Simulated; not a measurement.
# Cis-NiBr2(NH3)2 (Br2H6N2Ni): single points with varied inputs

How do the results and run time of cis-NiBr2(NH3)2 (Br2H6N2Ni) respond when the settings are drawn wide?

Computed with an electronic-structure code, Gaussian basis. Level: the settings change from run to run.

### 1 The molecule

The structure was relaxed beforehand with PBE-D4/def2-SVP.

11 atoms, charge 0, spin multiplicity 1.

Atoms are counted from 1 here; the program's logs count them from 0.

Bond lengths: Ni1–Br2 2.312 Å, Ni1–Br3 2.312 Å, Ni1–N4 1.954 Å, Ni1–N8 1.954 Å, N4–H5 1.032 Å, N4–H6 1.032 Å, N4–H7 1.040 Å, N8–H9 1.040 Å, N8–H10 1.032 Å, N8–H11 1.032 Å. Angles: Br2–Ni1–Br3 93.5°, Br2–Ni1–N4 179.6°, Br2–Ni1–N8 86.7°, Br3–Ni1–N4 86.7°, Br3–Ni1–N8 179.6°, N4–Ni1–N8 93.2°, Ni1–N4–H5 115.1°, Ni1–N4–H6 116.5°, Ni1–N4–H7 102.1°, H5–N4–H6 107.2°, H5–N4–H7 107.3°, H6–N4–H7 108.0°, Ni1–N8–H9 102.1°, Ni1–N8–H10 115.0°, Ni1–N8–H11 116.7°, H9–N8–H10 107.1°, H9–N8–H11 108.1°, H10–N8–H11 107.2°.

As a file:

```tsv
atom	x (Å)	y (Å)	z (Å)
Ni1	0.56695	0.56905	0.00182
Br2	2.87750	0.50313	0.03372
Br3	0.49307	2.87946	-0.02231
N4	-1.38587	0.61950	-0.01291
H5	-1.83932	0.28179	0.85021
H6	-1.85322	0.15293	-0.80549
H7	-1.57705	1.63975	-0.08300
N8	0.62441	-1.38360	0.01056
H9	1.64337	-1.57167	0.10348
H10	0.31093	-1.83275	-0.86389
H11	0.13922	-1.85759	0.78781
```

### 2 B3LYP/6-31G

Options: atoms shaken by 0.08 Å, D4 dispersion, the search for lower states set to off.

The input, in.yaml:

```yaml
crystal:
  periodic: [false, false, false]
  atoms:
    - {symbol: Ni, position_ang: [0.413830, 0.443448, -0.045252]}
    - {symbol: Br, position_ang: [2.922188, 0.527184, 0.021765]}
    - {symbol: Br, position_ang: [0.549829, 3.019385, -0.090188]}
    - {symbol: N, position_ang: [-1.533360, 0.524639, 0.075823]}
    - {symbol: H, position_ang: [-1.741969, 0.380907, 0.750765]}
    - {symbol: H, position_ang: [-1.888962, 0.214555, -0.843582]}
    - {symbol: H, position_ang: [-1.551523, 1.581768, -0.080616]}
    - {symbol: N, position_ang: [0.548347, -1.371368, 0.021924]}
    - {symbol: H, position_ang: [1.780528, -1.463508, 0.143013]}
    - {symbol: H, position_ang: [0.296457, -1.888405, -0.739023]}
    - {symbol: H, position_ang: [0.268020, -1.921963, 0.816626]}
basis:
  gaussian: {orbitals: 6-31G}
hamiltonian: {xc: {name: B3LYP}, dispersion: d4}
scf: {lower_state_search: off}
output: {forces: true}
```

Run with:

```bash
> dft run in.yaml --threads 4 --pin off --events-out ev --progress --plain --max-ram 8704MiB
```

The program printed:

```text
Functional definition: B3LYP
  name "B3LYP"
  cite "Stephens, Devlin, Chabalowski & Frisch, J. Phys. Chem. 98, 11623 (1994) doi:10.1021/j100096a001"
  cite "Becke, Phys. Rev. A 38, 3098 (1988) doi:10.1103/PhysRevA.38.3098"
  cite "Lee, Yang & Parr, Phys. Rev. B 37, 785 (1988) doi:10.1103/PhysRevB.37.785"
  cite "Vosko, Wilk & Nusair, Can. J. Phys. 58, 1200 (1980) doi:10.1139/p80-159"
  parameter a0 = 0.2
  parameter ax = 0.72
  parameter ac = 0.81
  exchange = (1 - a0 - ax)*slater_x + ax*b88_x + a0*exact_x
  correlation = (1 - ac)*vwn_rpa_c + ac*lyp_c
these checks for a lower state are left out or cut short: stability, starts, cluster_reference, orbital_swaps, neighbouring_geometries, increment
1256 factors; integrals over basis functions are off by at most 5.9e-4 eV
mean field evaluation 1: about -184174.9928 eV, gradient 8.4e1 eV
mean field evaluation 2: about -183546.4606 eV, gradient 4.2e2 eV
mean field evaluation 4: about -184177.6823 eV, gradient 8.0e1 eV
mean field evaluation 8: about -184187.7051 eV, gradient 5.5e0 eV
mean field evaluation 16: about -184187.8859 eV, gradient 7.5e-3 eV
mean field -184187.88590679 eV, -6768.7799600415 hartree, gradient 5.0e-6 eV, S^2 0.000000; 0 other end points of the search recorded, 0 dependent functions left out
the calculation of the forces begins
reference -184187.88619299 eV, -6768.7799705591 hartree; 59, 59 occupied and 58, 58 virtual orbitals, 1256 factors
Total energy: -184188.39467293 eV, -6768.7986568523 hartree
Atom 0 at     0.413830     0.443448    -0.045252 Å, force     1.112599     2.371335     0.280164 eV/Å
Atom 1 at     2.922188     0.527184     0.021765 Å, force    -0.587238    -0.547131    -0.019753 eV/Å
Atom 2 at     0.549829     3.019385    -0.090188 Å, force    -0.677670    -0.939634    -0.049550 eV/Å
Atom 3 at    -1.533360     0.524639     0.075823 Å, force    12.544130    11.227300   -37.124566 eV/Å
Atom 4 at    -1.741969     0.380907     0.750765 Å, force   -12.097397    -8.885052    34.660262 eV/Å
Atom 5 at    -1.888962     0.214555    -0.843582 Å, force    -0.502095    -0.930523     1.682440 eV/Å
Atom 6 at    -1.551523     1.581768    -0.080616 Å, force     0.053895    -1.105173     0.651657 eV/Å
Atom 7 at     0.548347    -1.371368     0.021924 Å, force     5.275563    -0.141508     3.039131 eV/Å
Atom 8 at     1.780528    -1.463508     0.143013 Å, force    -3.485692     0.580079    -0.788600 eV/Å
Atom 9 at     0.296457    -1.888405    -0.739023 Å, force    -0.879227    -1.715902    -3.261931 eV/Å
Atom 10 at     0.268020    -1.921963     0.816626 Å, force    -0.756868     0.086209     0.930746 eV/Å
Dipole moment:    -1.684316    -1.875517    -0.009353 e Å
Checks for a lower state left out: stability, starts, cluster_reference, orbital_swaps, neighbouring_geometries, increment
```

It took 2.8 s on 4 threads of Arm Neoverse V2, shared host.

Largest force 40.763 eV/Å, dipole 12.11 D.

### 3 wB97X-V/6-31G*

Options: coordinates scaled by 0.96, a grid of angular degree 47.

The input, in.yaml:

```yaml
crystal:
  periodic: [false, false, false]
  atoms:
    - {symbol: Ni, position_ang: [0.544277, 0.546292, 0.001749]}
    - {symbol: Br, position_ang: [2.762401, 0.483005, 0.032366]}
    - {symbol: Br, position_ang: [0.473350, 2.764283, -0.021413]}
    - {symbol: N, position_ang: [-1.330437, 0.594715, -0.012393]}
    - {symbol: H, position_ang: [-1.765745, 0.270522, 0.816205]}
    - {symbol: H, position_ang: [-1.779090, 0.146810, -0.773268]}
    - {symbol: H, position_ang: [-1.513969, 1.574162, -0.079683]}
    - {symbol: N, position_ang: [0.599437, -1.328257, 0.010137]}
    - {symbol: H, position_ang: [1.577635, -1.508806, 0.099340]}
    - {symbol: H, position_ang: [0.298491, -1.759445, -0.829339]}
    - {symbol: H, position_ang: [0.133650, -1.783283, 0.756300]}
basis:
  gaussian: {orbitals: "6-31G*", final_grid: {core_spheres: 20, valence_spheres: 16, degree: 47}}
hamiltonian: {xc: {name: wB97X-V}}
scf: {omitted_lower_state_checks: [starts]}
```

The command is unchanged.

The program printed:

```text
Functional definition: wB97X-V
  name "wB97X-V"
  cite "Mardirossian & Head-Gordon, Phys. Chem. Chem. Phys. 16, 9904 (2014) doi:10.1039/C3CP54374A"
  cite "Becke, J. Chem. Phys. 107, 8554 (1997) doi:10.1063/1.475007"
  cite "Vydrov & Van Voorhis, J. Chem. Phys. 133, 244103 (2010) doi:10.1063/1.3521275"
  parameter omega = 0.3/bohr
  parameter cx = 0.167
  parameter cx1 = 0.603
  parameter cx2 = 1.194
  parameter css0 = 0.556
  parameter css1 = -0.257
  parameter cos0 = 1.219
  parameter cos1 = -1.850
  parameter b = 6.0
  parameter c = 0.01
  exchange = spin_sum(e_x_unif_sr(omega)*poly(b97_u_x, 1 - cx, cx1, cx2)) + cx*exact_x_sr(omega) + exact_x_lr(omega)
  correlation = spin_sum(e_c_pw_same_spin*poly(b97_u_same, css0, css1))
      + integral(e_c_pw_opposite_spin*poly(b97_u_opposite, cos0, cos1)) + vv10(b, c)
these checks for a lower state are left out or cut short: starts
1460 factors; integrals over basis functions are off by at most 9.9e-4 eV
293 factors; integrals over basis functions are off by at most 1.7e-5 eV
mean field evaluation 1: about -184168.3680 eV, gradient 7.0e1 eV
mean field evaluation 2: about -184112.2250 eV, gradient 2.4e2 eV
mean field evaluation 4: about -184176.5926 eV, gradient 1.3e1 eV
mean field evaluation 8: about -184176.9230 eV, gradient 7.5e-1 eV
mean field evaluation 16: about -184176.9250 eV, gradient 1.1e-3 eV
mean field -184176.92495170 eV, -6768.3771523714 hartree, gradient 3.3e-5 eV, S^2 0.000000; 0 other end points of the search recorded, 0 dependent functions left out
reference -184176.92494934 eV, -6768.3771522847 hartree; 59, 59 occupied and 89, 89 virtual orbitals, 1460 factors
Total energy: -184176.92494934 eV, -6768.3771522847 hartree
Checks for a lower state left out: starts
```

It took 9.5 s on 4 threads of Arm Neoverse V2, shared host; peak memory 0.66 GiB.

### 4 r2SCAN/def2-mTZVP

Options: rVV10 dispersion, high accuracy.

The input, in.yaml:

```yaml
crystal:
  periodic: [false, false, false]
  atoms:
    - {symbol: Ni, position_ang: [0.566955, 0.569055, 0.001822]}
    - {symbol: Br, position_ang: [2.877501, 0.503130, 0.033715]}
    - {symbol: Br, position_ang: [0.493073, 2.879462, -0.022306]}
    - {symbol: N, position_ang: [-1.385872, 0.619495, -0.012909]}
    - {symbol: H, position_ang: [-1.839318, 0.281794, 0.850214]}
    - {symbol: H, position_ang: [-1.853219, 0.152928, -0.805488]}
    - {symbol: H, position_ang: [-1.577051, 1.639752, -0.083003]}
    - {symbol: N, position_ang: [0.624414, -1.383601, 0.010559]}
    - {symbol: H, position_ang: [1.643370, -1.571673, 0.103479]}
    - {symbol: H, position_ang: [0.310928, -1.832755, -0.863894]}
    - {symbol: H, position_ang: [0.139219, -1.857586, 0.787812]}
basis:
  gaussian: {orbitals: def2-mTZVP}
hamiltonian: {xc: {name: r2SCAN}, dispersion: rvv10}
accuracy: high
output: {forces: true}
```

Launched as before.

The program printed:

```text
Functional definition: r2SCAN+rVV10
  name "r2SCAN+rVV10"
  cite "Furness, Kaplan, Ning, Perdew & Sun, J. Phys. Chem. Lett. 11, 8208 (2020) doi:10.1021/acs.jpclett.0c02405"
  cite "Furness, Kaplan, Ning, Perdew & Sun, J. Phys. Chem. Lett. 11, 9248 (2020) doi:10.1021/acs.jpclett.0c03077"
  cite "Vydrov & Van Voorhis, J. Chem. Phys. 133, 244103 (2010) doi:10.1063/1.3521275"
  cite "Sabatini, Gorni & de Gironcoli, Phys. Rev. B 87, 041108(R) (2013) doi:10.1103/PhysRevB.87.041108"
  cite "Ning et al., Phys. Rev. B 106, 075422 (2022) doi:10.1103/PhysRevB.106.075422"
  parent "r2scan"
  parameter k0 = 0.174
  parameter k1 = 0.065
  parameter a1 = 4.9479
  exchange = r2scan_x(k0 = k0, k1 = k1, a1 = a1)
  correlation = r2scan_c + rvv10(11.95, 0.0093)
3162 factors; integrals over basis functions are off by at most 3.4e-8 eV
mean field evaluation 1: about -184193.6312 eV, gradient 1.1e2 eV
mean field evaluation 2: about -183424.7278 eV, gradient 4.9e2 eV
mean field evaluation 4: about -184181.0708 eV, gradient 1.6e2 eV
mean field evaluation 8: about -184211.7409 eV, gradient 2.2e-2 eV
mean field -184211.73050011 eV, -6769.6562326834 hartree, gradient 6.4e-8 eV, S^2 0.000000; 0 other end points of the search recorded, 0 dependent functions left out
the calculation of the forces begins
reference -184211.73050107 eV, -6769.6562327189 hartree; 59, 59 occupied and 102, 102 virtual orbitals, 3162 factors
Total energy: -184211.73050107 eV, -6769.6562327189 hartree
Atom 0 at     0.566955     0.569055     0.001822 Å, force     0.030239     0.030476    -0.001180 eV/Å
Atom 1 at     2.877501     0.503130     0.033715 Å, force     0.007934     0.029792    -0.003034 eV/Å
Atom 2 at     0.493073     2.879462    -0.022306 Å, force     0.029973     0.008037     0.002648 eV/Å
Atom 3 at    -1.385872     0.619495    -0.012909 Å, force    -0.493207     0.112558    -0.001015 eV/Å
Atom 4 at    -1.839318     0.281794     0.850214 Å, force     0.220390     0.170493    -0.373063 eV/Å
Atom 5 at    -1.853219     0.152928    -0.805488 Å, force     0.224031     0.233845     0.338436 eV/Å
Atom 6 at    -1.577051     1.639752    -0.083003 Å, force     0.066916    -0.603057     0.032245 eV/Å
Atom 7 at     0.624414    -1.383601     0.010559 Å, force     0.115082    -0.492105     0.000829 eV/Å
Atom 8 at     1.643370    -1.571673     0.103479 Å, force    -0.602394     0.064983    -0.042669 eV/Å
Atom 9 at     0.310928    -1.832755    -0.863894 Å, force     0.156781     0.221293     0.377932 eV/Å
Atom 10 at     0.139219    -1.857586     0.787812 Å, force     0.244254     0.223684    -0.331128 eV/Å
Dipole moment:    -1.576041    -1.581982    -0.006121 e Å
```

It took 42 s on 4 threads of Arm Neoverse V2, shared host; peak memory 0.79 GiB.

Largest force 0.608 eV/Å, dipole 10.73 D.

### 5 HSE06/def2-SVP

Set apart from the defaults: D3(BJ) with three-body dispersion.

in.yaml, as its differences from that of step 4:

```diff
@@ -15,5 +15,3 @@
 basis:
-  gaussian: {orbitals: def2-mTZVP}
-hamiltonian: {xc: {name: r2SCAN}, dispersion: rvv10}
-accuracy: high
-output: {forces: true}
+  gaussian: {orbitals: def2-SVP}
+hamiltonian: {xc: {name: HSE06}, dispersion: d3bjatm}
```

Launched as before.

The program printed:

```text
Functional definition: HSE06
  name "HSE06"
  cite "Heyd, Scuseria & Ernzerhof, J. Chem. Phys. 118, 8207 (2003) doi:10.1063/1.1564060"
  cite "Krukau, Vydrov, Izmaylov & Scuseria, J. Chem. Phys. 125, 224106 (2006) doi:10.1063/1.2404663"
  cite "Heyd & Scuseria, J. Chem. Phys. 120, 7274 (2004) doi:10.1063/1.1668634"
  cite "Ernzerhof & Perdew, J. Chem. Phys. 109, 3313 (1998) doi:10.1063/1.476928"
  cite "Perdew, Burke & Ernzerhof, Phys. Rev. Lett. 77, 3865 (1996) doi:10.1103/PhysRevLett.77.3865"
  parent pbe
  parameter a = 0.25
  parameter omega = 0.11/bohr
  # The whole range is PBE's own exchange, as in plane waves. The composition of these papers is wPBEh.
  exchange = pbe_x - a*pbe_x_sr(omega) + a*exact_x_sr(omega)
  correlation = pbe_c
1542 factors; integrals over basis functions are off by at most 1.1e-3 eV
104 factors; integrals over basis functions are off by at most 3.0e-7 eV
mean field evaluation 1: about -184152.1302 eV, gradient 9.1e1 eV
mean field evaluation 2: about -183412.1053 eV, gradient 3.6e2 eV
mean field evaluation 4: about -184142.0237 eV, gradient 1.2e2 eV
mean field evaluation 8: about -184167.0656 eV, gradient 1.0e0 eV
mean field -184167.07008289 eV, -6768.0149926224 hartree, gradient 6.9e-5 eV, S^2 0.000000; 0 other end points of the search recorded, 0 dependent functions left out
reference -184167.07013733 eV, -6768.0149946231 hartree; 59, 59 occupied and 94, 94 virtual orbitals, 1542 factors
Total energy: -184167.32069213 eV, -6768.0242023423 hartree
```

Run time: 3.6 s. Hardware: 4 threads of Arm Neoverse V2, shared host; peak memory 0.56 GiB.

### 6 All runs side by side

```tsv
level	charge	multiplicity	geometry	functions	energy (eV)	time
B3LYP/6-31G	0	1	shaken	117	-184188.395	2.8 s
wB97X-V/6-31G*	0	1	scaled	148	-184176.925	9.5 s
r2SCAN/def2-mTZVP	0	1	relaxed	161	-184211.731	42 s
HSE06/def2-SVP	0	1	relaxed	153	-184167.321	3.6 s
```

### 7 What came out

| quantity | value |
| --- | --- |
| runs | 4 |
| quickest | B3LYP/6-31G, 2.8 s |
| slowest | r2SCAN/def2-mTZVP, 42 s |
| spread of total energies, same state and geometry | 44.4 eV |

What this shows: Run time spans a factor of 15, from B3LYP/6-31G to r2SCAN/def2-mTZVP. The jobs differ in tasks and options as well as level. The totals spread over 44 eV; they can't be compared across methods or bases. At the PBE-D4/def2-SVP geometry and in the same state, runs without warnings or point charges leave forces up to 0.61 eV/Å (r2SCAN/def2-mTZVP), against 40.8 eV/Å where the atoms were moved.
